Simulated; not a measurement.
# C₆H₁₈N₂O₂Ti: one molecule under many settings

How do the results and run time of C₆H₁₈N₂O₂Ti respond when the settings are drawn wide?

Method: the settings change from run to run; program: unnamed code, Gaussian basis.

## (1) The relaxed structure

The structure was relaxed beforehand with PBE0-D4 in a triple-zeta def2 set.

SMILES `CC(C)[NH][Ti]([OH])([OH])[NH]C(C)C`, 29 atoms, charge 0, spin multiplicity 1.

Atoms are counted from 1 here; the program's logs count them from 0.

Bond lengths: C1–C2 1.518 Å, C1–H12 1.092 Å, C1–H13 1.092 Å, C1–H14 1.094 Å, C2–C3 1.522 Å, C2–N4 1.450 Å, C2–H15 1.103 Å, C3–H16 1.094 Å, C3–H17 1.094 Å, C3–H18 1.093 Å, N4–Ti5 1.891 Å, N4–H19 1.015 Å, Ti5–O6 1.814 Å, Ti5–O7 1.810 Å, Ti5–N8 1.883 Å, O6–H20 0.957 Å, O7–H21 0.957 Å, N8–C9 1.450 Å and more. Angles: C2–C1–H12 110.7°, C2–C1–H13 110.8°, C2–C1–H14 110.2°, H12–C1–H13 108.3°, H12–C1–H14 108.3°, H13–C1–H14 108.4°, C1–C2–C3 110.9°, C1–C2–N4 110.5°, C1–C2–H15 107.6°, C3–C2–N4 110.6°, C3–C2–H15 107.6°, N4–C2–H15 109.6°, C2–C3–H16 111.1°, C2–C3–H17 110.3°, C2–C3–H18 111.0°, H16–C3–H17 108.1°, H16–C3–H18 107.8°, H17–C3–H18 108.5° and more.

## (2) BLYP/aug-pcseg-2

Set apart from the defaults: multiplicity 3, coordinates scaled by 0.92, D3(BJ) dispersion.

Input file in.yaml:

```yaml
crystal:
  periodic: [false, false, false]
  atoms:
    - {symbol: C, position_ang: [1.958132, -0.621778, -0.840822]}
    - {symbol: C, position_ang: [1.069577, -0.003770, -1.723853]}
    - {symbol: C, position_ang: [1.727652, 0.406917, -2.889053]}
    - {symbol: N, position_ang: [0.469880, 1.032245, -1.134695]}
    - {symbol: Ti, position_ang: [0.040839, 1.464041, 0.494933]}
    - {symbol: O, position_ang: [-1.258258, 2.498143, 0.326225]}
    - {symbol: O, position_ang: [1.335262, 2.104637, 1.323794]}
    - {symbol: N, position_ang: [-0.420220, 0.025802, 1.343336]}
    - {symbol: C, position_ang: [-1.556844, -0.653405, 1.182631]}
    - {symbol: C, position_ang: [-1.311929, -1.952761, 0.717170]}
    - {symbol: C, position_ang: [-2.314355, -0.665101, 2.360571]}
    - {symbol: H, position_ang: [2.383520, -1.425517, -1.268833]}
    - {symbol: H, position_ang: [1.483628, -0.922013, -0.008187]}
    - {symbol: H, position_ang: [2.688304, 0.019058, -0.576662]}
    - {symbol: H, position_ang: [0.373757, -0.692243, -1.990404]}
    - {symbol: H, position_ang: [1.086254, 0.835450, -3.535182]}
    - {symbol: H, position_ang: [2.443184, 1.078402, -2.666644]}
    - {symbol: H, position_ang: [2.157296, -0.374075, -3.354597]}
    - {symbol: H, position_ang: [0.078488, 1.598375, -1.765989]}
    - {symbol: H, position_ang: [-1.440757, 3.287461, 0.670349]}
    - {symbol: H, position_ang: [2.154480, 2.289146, 1.059720]}
    - {symbol: H, position_ang: [0.113938, -0.327124, 2.021346]}
    - {symbol: H, position_ang: [-2.091132, -0.167629, 0.476839]}
    - {symbol: H, position_ang: [-0.767937, -2.469384, 1.389350]}
    - {symbol: H, position_ang: [-2.171023, -2.453501, 0.565141]}
    - {symbol: H, position_ang: [-0.799122, -1.928450, -0.145889]}
    - {symbol: H, position_ang: [-2.504037, 0.272411, 2.665975]}
    - {symbol: H, position_ang: [-3.189299, -1.143032, 2.227584]}
    - {symbol: H, position_ang: [-1.812511, -1.138525, 3.094707]}
basis:
  gaussian: {orbitals: aug-pcseg-2}
magnetization: {spin_polarized: true, initial_magnetization: 2}
hamiltonian: {xc: {name: BLYP}, dispersion: d3bj}
output: {forces: true}
```

On the command line:

```
dft run in.yaml --threads 11 --pin off --events-out ev --progress --plain --max-ram 174080MiB --backend cuda --devices 0, --max-vram 75GiB
```

Log, cut to the lines that bear on the results:

```text
Functional definition: BLYP
  name "BLYP"
  cite "Becke, Phys. Rev. A 38, 3098 (1988) doi:10.1103/PhysRevA.38.3098"
  cite "Lee, Yang & Parr, Phys. Rev. B 37, 785 (1988) doi:10.1103/PhysRevB.37.785"
[...]
3573 factors; their error is unknown
[...]
mean field -36700.32861549 eV, -1348.7122002432 hartree, gradient 1.8e-5 eV, S^2 2.004136; 10 other end points of the search recorded, 5 dependent functions left out
[...]
reference -36700.32902662 eV, -1348.7122153516 hartree; 54, 52 occupied and 896, 898 virtual orbitals, 3573 factors
Total energy: -36702.19550115 eV, -1348.7808070256 hartree
Atom 0 at     1.958132    -0.621778    -0.840822 Å, force     0.767562    -0.987794     0.781630 eV/Å
Atom 1 at     1.069577    -0.003770    -1.723853 Å, force     0.503923    -0.258696    -0.185994 eV/Å
Atom 2 at     1.727652     0.406917    -2.889053 Å, force     0.523354     0.135183    -1.594815 eV/Å
Atom 3 at     0.469880     1.032245    -1.134695 Å, force     0.255953    -1.227504    -0.703912 eV/Å
Atom 4 at     0.040839     1.464041     0.494933 Å, force     0.440382     1.690969     0.529673 eV/Å
Atom 5 at    -1.258258     2.498143     0.326225 Å, force    -4.069646    -0.665074    -2.867639 eV/Å
Atom 6 at     1.335262     2.104637     1.323794 Å, force     0.444630     1.240180     4.921869 eV/Å
Atom 7 at    -0.420220     0.025802     1.343336 Å, force    -0.264345    -1.429763     0.170310 eV/Å
[...]
Atom 13 at     2.688304     0.019058    -0.576662 Å, force     2.760540     2.267802     1.086040 eV/Å
Atom 14 at     0.373757    -0.692243    -1.990404 Å, force    -2.865639    -2.454446    -1.012544 eV/Å
Atom 15 at     1.086254     0.835450    -3.535182 Å, force    -2.349986     1.682698    -2.574021 eV/Å
Atom 16 at     2.443184     1.078402    -2.666644 Å, force     2.746292     2.532891     0.729747 eV/Å
Atom 17 at     2.157296    -0.374075    -3.354597 Å, force     1.688320    -2.866488    -1.865425 eV/Å
Atom 18 at     0.078488     1.598375    -1.765989 Å, force    -2.512913     3.301936    -3.687954 eV/Å
Atom 19 at    -1.440757     3.287461     0.670349 Å, force    -1.542029     5.294344     2.154450 eV/Å
Atom 20 at     2.154480     2.289146     1.059720 Å, force     5.607797     1.454580    -1.303555 eV/Å
Atom 21 at     0.113938    -0.327124     2.021346 Å, force     3.110876    -1.972533     4.071460 eV/Å
Atom 22 at    -2.091132    -0.167629     0.476839 Å, force    -2.068222     1.751393    -2.711343 eV/Å
Atom 23 at    -0.767937    -2.469384     1.389350 Å, force     2.068713    -2.075715     2.462831 eV/Å
Atom 24 at    -2.171023    -2.453501     0.565141 Å, force    -3.190642    -1.900172    -0.612270 eV/Å
Atom 25 at    -0.799122    -1.928450    -0.145889 Å, force     1.945706    -0.108020    -3.355121 eV/Å
Atom 26 at    -2.504037     0.272411     2.665975 Å, force    -0.835113     3.572643     1.314697 eV/Å
Atom 27 at    -3.189299    -1.143032     2.227584 Å, force    -3.347292    -1.781043    -0.463022 eV/Å
Atom 28 at    -1.812511    -1.138525     3.094707 Å, force     1.765690    -1.753795     2.867482 eV/Å
Dipole moment:     0.016962    -0.334616     0.030706 e Å
```

Wall time 33 s (1 × H100 with 11 threads of AMD EPYC 7R13, shared host); peak host memory 2.9 GiB.

Largest force 5.938 eV/Å, dipole 1.62 D, ⟨S²⟩ 2.004.

## (3) HSE06/cc-pVTZ

Options: multiplicity 3, atoms shaken by 0.15 Å, D3(BJ) dispersion.

Input file in.yaml:

```yaml
crystal:
  periodic: [false, false, false]
  atoms:
    - {symbol: C, position_ang: [2.136412, -0.636230, -0.703865]}
    - {symbol: C, position_ang: [1.384365, -0.201868, -1.942947]}
    - {symbol: C, position_ang: [1.878512, 0.485901, -3.276247]}
    - {symbol: N, position_ang: [0.713809, 1.009107, -1.241847]}
    - {symbol: Ti, position_ang: [-0.240660, 1.666428, 0.585480]}
    - {symbol: O, position_ang: [-1.035216, 2.812707, 0.559561]}
    - {symbol: O, position_ang: [1.564899, 2.572272, 1.294061]}
    - {symbol: N, position_ang: [-0.168831, -0.035923, 1.453074]}
    - {symbol: C, position_ang: [-1.716191, -0.614433, 1.333486]}
    - {symbol: C, position_ang: [-1.555475, -2.173896, 0.949516]}
    - {symbol: C, position_ang: [-2.582059, -1.014392, 2.664021]}
    - {symbol: H, position_ang: [2.596113, -1.337823, -1.432258]}
    - {symbol: H, position_ang: [1.471648, -1.110688, -0.110115]}
    - {symbol: H, position_ang: [3.014946, 0.073126, -0.522099]}
    - {symbol: H, position_ang: [0.354494, -0.775736, -2.148448]}
    - {symbol: H, position_ang: [1.223358, 1.192632, -3.874103]}
    - {symbol: H, position_ang: [2.671651, 1.264287, -2.752685]}
    - {symbol: H, position_ang: [2.313977, -0.632728, -3.466150]}
    - {symbol: H, position_ang: [0.049878, 1.696778, -1.741108]}
    - {symbol: H, position_ang: [-1.552250, 3.729163, 0.813506]}
    - {symbol: H, position_ang: [2.466190, 2.473395, 1.090530]}
    - {symbol: H, position_ang: [-0.103185, -0.405763, 2.323731]}
    - {symbol: H, position_ang: [-2.298475, -0.208299, 0.702335]}
    - {symbol: H, position_ang: [-0.933034, -2.535618, 1.072276]}
    - {symbol: H, position_ang: [-2.337359, -2.553156, 0.715687]}
    - {symbol: H, position_ang: [-0.964367, -2.080858, -0.091197]}
    - {symbol: H, position_ang: [-2.715484, 0.377487, 2.851195]}
    - {symbol: H, position_ang: [-3.270222, -1.261656, 2.404560]}
    - {symbol: H, position_ang: [-1.891077, -1.378631, 3.596699]}
basis:
  gaussian: {orbitals: cc-pVTZ}
magnetization: {spin_polarized: true, initial_magnetization: 2}
hamiltonian: {xc: {name: HSE06}, dispersion: d3bj}
output: {forces: true}
```

Launched as before.

Log:

```text
Functional definition: HSE06
  name "HSE06"
  cite "Heyd, Scuseria & Ernzerhof, J. Chem. Phys. 118, 8207 (2003) doi:10.1063/1.1564060"
  cite "Krukau, Vydrov, Izmaylov & Scuseria, J. Chem. Phys. 125, 224106 (2006) doi:10.1063/1.2404663"
  cite "Heyd & Scuseria, J. Chem. Phys. 120, 7274 (2004) doi:10.1063/1.1668634"
  cite "Ernzerhof & Perdew, J. Chem. Phys. 109, 3313 (1998) doi:10.1063/1.476928"
  cite "Perdew, Burke & Ernzerhof, Phys. Rev. Lett. 77, 3865 (1996) doi:10.1103/PhysRevLett.77.3865"
  parent pbe
  parameter a = 0.25
  parameter omega = 0.11/bohr
  # The whole range is PBE's own exchange, as in plane waves. The composition of these papers is wPBEh.
  exchange = pbe_x - a*pbe_x_sr(omega) + a*exact_x_sr(omega)
  correlation = pbe_c
3397 factors; their error is unknown
208 factors; integrals over basis functions are off by at most 3.6e-7 eV
mean field evaluation 1: about -36630.6692 eV, gradient 9.3e1 eV
mean field evaluation 2: about -36414.4270 eV, gradient 1.8e2 eV
mean field evaluation 4: about -36662.6873 eV, gradient 2.6e1 eV
mean field evaluation 8: about -36666.2574 eV, gradient 1.2e0 eV
mean field evaluation 16: about -36666.3598 eV, gradient 1.5e-1 eV
mean field evaluation 32: about -36666.4781 eV, gradient 9.1e-4 eV
mean field evaluation 64: about -36666.0562 eV, gradient 6.1e0 eV
mean field -36666.47807562 eV, -1347.4682158477 hartree, gradient 7.0e-6 eV, S^2 2.008619; 5 other end points of the search recorded, 0 dependent functions left out
the calculation of the forces begins
reference -36666.47816958 eV, -1347.4682193006 hartree; 54, 52 occupied and 566, 568 virtual orbitals, 3397 factors
Total energy: -36667.04969716 eV, -1347.4892225517 hartree
Atom 0 at     2.136412    -0.636230    -0.703865 Å, force     4.839069     0.109605    -6.784091 eV/Å
Atom 1 at     1.384365    -0.201868    -1.942947 Å, force    -7.372774     6.305410     1.463961 eV/Å
Atom 2 at     1.878512     0.485901    -3.276247 Å, force     3.714790    -1.737649     3.706798 eV/Å
Atom 3 at     0.713809     1.009107    -1.241847 Å, force    -1.755929     1.244545    -0.630638 eV/Å
Atom 4 at    -0.240660     1.666428     0.585480 Å, force    19.741289   -21.674867     0.709691 eV/Å
Atom 5 at    -1.035216     2.812707     0.559561 Å, force   -18.749688    26.457377     1.190439 eV/Å
Atom 6 at     1.564899     2.572272     1.294061 Å, force    -3.167031    -0.316906    -0.353381 eV/Å
Atom 7 at    -0.168831    -0.035923     1.453074 Å, force    -5.534214    -0.893965    -1.413029 eV/Å
Atom 8 at    -1.716191    -0.614433     1.333486 Å, force     6.369321    -8.281247     6.193098 eV/Å
Atom 9 at    -1.555475    -2.173896     0.949516 Å, force   -20.431123    26.175986   -10.312235 eV/Å
Atom 10 at    -2.582059    -1.014392     2.664021 Å, force    28.577776    16.934797    10.263604 eV/Å
Atom 11 at     2.596113    -1.337823    -1.432258 Å, force     1.288105    -1.639106     1.660364 eV/Å
Atom 12 at     1.471648    -1.110688    -0.110115 Å, force    -1.489144    -0.913728     2.693479 eV/Å
Atom 13 at     3.014946     0.073126    -0.522099 Å, force    -1.872344    -0.860806     0.705534 eV/Å
Atom 14 at     0.354494    -0.775736    -2.148448 Å, force     2.454192     0.244485     0.315277 eV/Å
Atom 15 at     1.223358     1.192632    -3.874103 Å, force     0.279278    -2.043466     0.493867 eV/Å
Atom 16 at     2.671651     1.264287    -2.752685 Å, force    -1.172840    -2.176842    -1.946327 eV/Å
Atom 17 at     2.313977    -0.632728    -3.466150 Å, force    -0.012580     3.266816    -2.105082 eV/Å
Atom 18 at     0.049878     1.696778    -1.741108 Å, force     1.312114    -1.540116    -0.642750 eV/Å
Atom 19 at    -1.552250     3.729163     0.813506 Å, force     1.637781    -2.865900    -1.084674 eV/Å
Atom 20 at     2.466190     2.473395     1.090530 Å, force     1.432985    -0.351243    -0.567927 eV/Å
Atom 21 at    -0.103185    -0.405763     2.323731 Å, force     1.458481    -1.105493     3.379446 eV/Å
Atom 22 at    -2.298475    -0.208299     0.702335 Å, force    -4.088061     3.390770    -4.731151 eV/Å
Atom 23 at    -0.933034    -2.535618     1.072276 Å, force    32.028772   -19.515928    10.268657 eV/Å
Atom 24 at    -2.337359    -2.553156     0.715687 Å, force    -9.510285    -5.138460    -2.172384 eV/Å
Atom 25 at    -0.964367    -2.080858    -0.091197 Å, force    -1.816842     0.254054     0.214268 eV/Å
Atom 26 at    -2.715484     0.377487     2.851195 Å, force    -0.466458    -3.889756     0.780037 eV/Å
Atom 27 at    -3.270222    -1.261656     2.404560 Å, force   -25.407733    -9.969746    -8.616317 eV/Å
Atom 28 at    -1.891077    -1.378631     3.596699 Å, force    -2.286907     0.531381    -2.678534 eV/Å
Dipole moment:    -0.600793    -0.158448    -0.904892 e Å
```

It took 15 s on 1 × H100 with 11 threads of AMD EPYC 7R13, shared host; peak host memory 1.6 GiB.

Largest force 38.886 eV/Å, dipole 5.27 D, ⟨S²⟩ 2.009.

## (4) PBEsol/x2c-TZVPPall

Set apart from the defaults: unrestricted orbitals, atoms shaken by 0.15 Å, D4 dispersion, high accuracy.

Input file in.yaml:

```yaml
crystal:
  periodic: [false, false, false]
  atoms:
    - {symbol: C, position_ang: [1.751551, -0.468218, -0.792270]}
    - {symbol: C, position_ang: [1.281684, 0.100891, -2.075516]}
    - {symbol: C, position_ang: [1.928759, 0.463409, -2.934916]}
    - {symbol: N, position_ang: [0.469169, 0.982574, -1.224244]}
    - {symbol: Ti, position_ang: [0.249593, 1.778718, 0.554842]}
    - {symbol: O, position_ang: [-1.396686, 2.699302, 0.496330]}
    - {symbol: O, position_ang: [1.449631, 2.240470, 1.396598]}
    - {symbol: N, position_ang: [-0.551626, 0.083563, 1.777420]}
    - {symbol: C, position_ang: [-1.653885, -0.591431, 1.419125]}
    - {symbol: C, position_ang: [-1.559223, -2.110191, 0.798746]}
    - {symbol: C, position_ang: [-2.528067, -0.734540, 2.754076]}
    - {symbol: H, position_ang: [2.612527, -1.616893, -1.364888]}
    - {symbol: H, position_ang: [1.798882, -1.002584, -0.219903]}
    - {symbol: H, position_ang: [3.015941, 0.446473, -0.583271]}
    - {symbol: H, position_ang: [0.432354, -0.675828, -2.265454]}
    - {symbol: H, position_ang: [1.245988, 0.855522, -4.174138]}
    - {symbol: H, position_ang: [3.018457, 1.168654, -2.722474]}
    - {symbol: H, position_ang: [2.511203, -0.506012, -3.658320]}
    - {symbol: H, position_ang: [0.027454, 1.794329, -1.980467]}
    - {symbol: H, position_ang: [-1.590130, 3.478687, 0.553431]}
    - {symbol: H, position_ang: [2.161617, 2.458079, 1.176463]}
    - {symbol: H, position_ang: [-0.200987, -0.569115, 2.365907]}
    - {symbol: H, position_ang: [-2.402358, -0.116671, 0.719548]}
    - {symbol: H, position_ang: [-0.819836, -2.405286, 1.503655]}
    - {symbol: H, position_ang: [-2.100823, -2.537718, 0.591021]}
    - {symbol: H, position_ang: [-0.763039, -2.108254, -0.105010]}
    - {symbol: H, position_ang: [-2.782357, 0.328441, 3.009994]}
    - {symbol: H, position_ang: [-3.445281, -1.272153, 2.441249]}
    - {symbol: H, position_ang: [-1.863857, -1.250979, 3.279048]}
basis:
  gaussian: {orbitals: x2c-TZVPPall}
magnetization: {spin_polarized: true, initial_magnetization: 0}
hamiltonian: {xc: {name: PBEsol}, dispersion: d4}
accuracy: high
output: {forces: true}
```

Launched as before.

Log, cut to the lines that bear on the results:

```text
Functional definition: PBEsol
  name "PBEsol"
  cite "Perdew et al., Phys. Rev. Lett. 100, 136406 (2008) doi:10.1103/PhysRevLett.100.136406"
  cite "Perdew, Burke & Ernzerhof, Phys. Rev. Lett. 77, 3865 (1996) doi:10.1103/PhysRevLett.77.3865"
  parent pbesol
[...]
11477 factors; integrals over basis functions are off by at most 2.0e-7 eV
[...]
mean field -36712.28265614 eV, -1349.1515031344 hartree, gradient 9.5e-8 eV, S^2 0.000000; 1 other end points of the search recorded, 0 dependent functions left out
[...]
reference -36712.28266331 eV, -1349.1515033978 hartree; 53, 53 occupied and 573, 573 virtual orbitals, 11477 factors
Total energy: -36712.61640541 eV, -1349.1637681936 hartree
Relativity: scalar
Atom 0 at     1.751551    -0.468218    -0.792270 Å, force     8.780086    16.531291   -21.959840 eV/Å
[...]
Atom 19 at    -1.590130     3.478687     0.553431 Å, force    -3.707141    14.405953     1.225769 eV/Å
Atom 20 at     2.161617     2.458079     1.176463 Å, force    18.641795     5.506645    -4.824049 eV/Å
Atom 21 at    -0.200987    -0.569115     2.365907 Å, force     3.212464    -1.943625     3.070448 eV/Å
Atom 22 at    -2.402358    -0.116671     0.719548 Å, force     0.978072     0.537602     0.164308 eV/Å
Atom 23 at    -0.819836    -2.405286     1.503655 Å, force     0.280054    -1.793725     1.184686 eV/Å
Atom 24 at    -2.100823    -2.537718     0.591021 Å, force   -31.783879   -24.205554   -10.909861 eV/Å
Atom 25 at    -0.763039    -2.108254    -0.105010 Å, force    -1.694869     0.476205     1.161365 eV/Å
Atom 26 at    -2.782357     0.328441     3.009994 Å, force     0.336031    -0.929916     0.480223 eV/Å
Atom 27 at    -3.445281    -1.272153     2.441249 Å, force     0.145884    -0.132417     0.620859 eV/Å
Atom 28 at    -1.863857    -1.250979     3.279048 Å, force     2.342412    -2.329059     3.608464 eV/Å
Dipole moment:     0.517075     0.499958    -0.353254 e Å
```

Run time: 18 s. Hardware: 1 × H100 with 11 threads of AMD EPYC 7R13, shared host; peak host memory 3.2 GiB.

Largest force 45.013 eV/Å, dipole 3.85 D, ⟨S²⟩ 0.000.

## (5) PBE-QIDH/cc-pVTZ

Set apart from the defaults: multiplicity 3, the search for lower states set to off.

Input file in.yaml:

```yaml
crystal:
  periodic: [false, false, false]
  atoms:
    - {symbol: C, position_ang: [2.128404, -0.675845, -0.913937]}
    - {symbol: C, position_ang: [1.162583, -0.004097, -1.873753]}
    - {symbol: C, position_ang: [1.877882, 0.442301, -3.140275]}
    - {symbol: N, position_ang: [0.510739, 1.122005, -1.233365]}
    - {symbol: Ti, position_ang: [0.044390, 1.591349, 0.537971]}
    - {symbol: O, position_ang: [-1.367672, 2.715373, 0.354592]}
    - {symbol: O, position_ang: [1.451371, 2.287649, 1.438907]}
    - {symbol: N, position_ang: [-0.456761, 0.028045, 1.460148]}
    - {symbol: C, position_ang: [-1.692221, -0.710222, 1.285469]}
    - {symbol: C, position_ang: [-1.426010, -2.122567, 0.779532]}
    - {symbol: C, position_ang: [-2.515603, -0.722936, 2.565838]}
    - {symbol: H, position_ang: [2.590782, -1.549474, -1.379167]}
    - {symbol: H, position_ang: [1.612639, -1.002188, -0.008899]}
    - {symbol: H, position_ang: [2.922070, 0.020715, -0.626806]}
    - {symbol: H, position_ang: [0.406257, -0.752438, -2.163483]}
    - {symbol: H, position_ang: [1.180711, 0.908097, -3.842590]}
    - {symbol: H, position_ang: [2.655635, 1.172176, -2.898527]}
    - {symbol: H, position_ang: [2.344887, -0.406603, -3.646301]}
    - {symbol: H, position_ang: [0.085314, 1.737365, -1.919553]}
    - {symbol: H, position_ang: [-1.566040, 3.573328, 0.728640]}
    - {symbol: H, position_ang: [2.341826, 2.488202, 1.151869]}
    - {symbol: H, position_ang: [0.123846, -0.355569, 2.197115]}
    - {symbol: H, position_ang: [-2.272969, -0.182205, 0.518303]}
    - {symbol: H, position_ang: [-0.834714, -2.684113, 1.510163]}
    - {symbol: H, position_ang: [-2.359808, -2.666849, 0.614284]}
    - {symbol: H, position_ang: [-0.868610, -2.096142, -0.158575]}
    - {symbol: H, position_ang: [-2.721780, 0.296099, 2.897799]}
    - {symbol: H, position_ang: [-3.466629, -1.242426, 2.421287]}
    - {symbol: H, position_ang: [-1.970121, -1.237527, 3.363812]}
basis:
  gaussian: {orbitals: cc-pVTZ}
magnetization: {spin_polarized: true, initial_magnetization: 2}
hamiltonian: {xc: {name: PBE-QIDH}}
scf: {lower_state_search: off}
output: {forces: true}
```

Same command.

Log, cut to the lines that bear on the results:

```text
Functional definition: PBE-QIDH
  name "PBE-QIDH"
  cite "Brémond, Sancho-García, Pérez-Jiménez & Adamo, J. Chem. Phys. 141, 031101 (2014) doi:10.1063/1.4890314"
  cite "Perdew, Burke & Ernzerhof, Phys. Rev. Lett. 77, 3865 (1996) doi:10.1103/PhysRevLett.77.3865"
[...]
3690 factors; integrals over basis functions are off by at most 1.0e-3 eV
[...]
mean field -36662.00486607 eV, -1347.3038284286 hartree, gradient 6.1e-6 eV, S^2 2.010535; 0 other end points of the search recorded, 0 dependent functions left out
15 core orbitals not correlated: weight in the atoms' cores, before any rotation towards them, 1.000 or more for the frozen orbitals, at most 0.000 for the correlated occupied ones
reference -36662.00489325 eV, -1347.3038294275 hartree; 39, 37 occupied and 566, 568 virtual orbitals, 3690 factors
second order -72.03500401 eV of doubles, -0.00000000 eV of singles
[...]
Atom 20 at     2.341826     2.488202     1.151869 Å, force    -0.271131     0.224948     0.225128 eV/Å
Atom 21 at     0.123846    -0.355569     2.197115 Å, force    -0.228762     0.012589     0.033517 eV/Å
Atom 22 at    -2.272969    -0.182205     0.518303 Å, force     0.069098    -0.051714     0.109922 eV/Å
Atom 23 at    -0.834714    -2.684113     1.510163 Å, force    -0.085630     0.108649    -0.115839 eV/Å
Atom 24 at    -2.359808    -2.666849     0.614284 Å, force     0.134118     0.035720     0.001098 eV/Å
Atom 25 at    -0.868610    -2.096142    -0.158575 Å, force    -0.068925    -0.007850     0.125127 eV/Å
Atom 26 at    -2.721780     0.296099     2.897799 Å, force     0.059790    -0.168834    -0.084509 eV/Å
Atom 27 at    -3.466629    -1.242426     2.421287 Å, force     0.114497     0.067966     0.036468 eV/Å
Atom 28 at    -1.970121    -1.237527     3.363812 Å, force    -0.064544     0.082647    -0.142878 eV/Å
Dipole moment:     0.535710    -0.403240    -1.067176 e Å
Checks for a lower state left out: starts, cluster_reference, orbital_swaps, neighbouring_geometries, increment
```

Run time: 20 s. Hardware: 1 × H100 with 11 threads of AMD EPYC 7R13, shared host; peak host memory 7.3 GiB.

Largest force 4.445 eV/Å, dipole 6.05 D, ⟨S²⟩ 2.011.

(Part 1 of 2 ends here.)
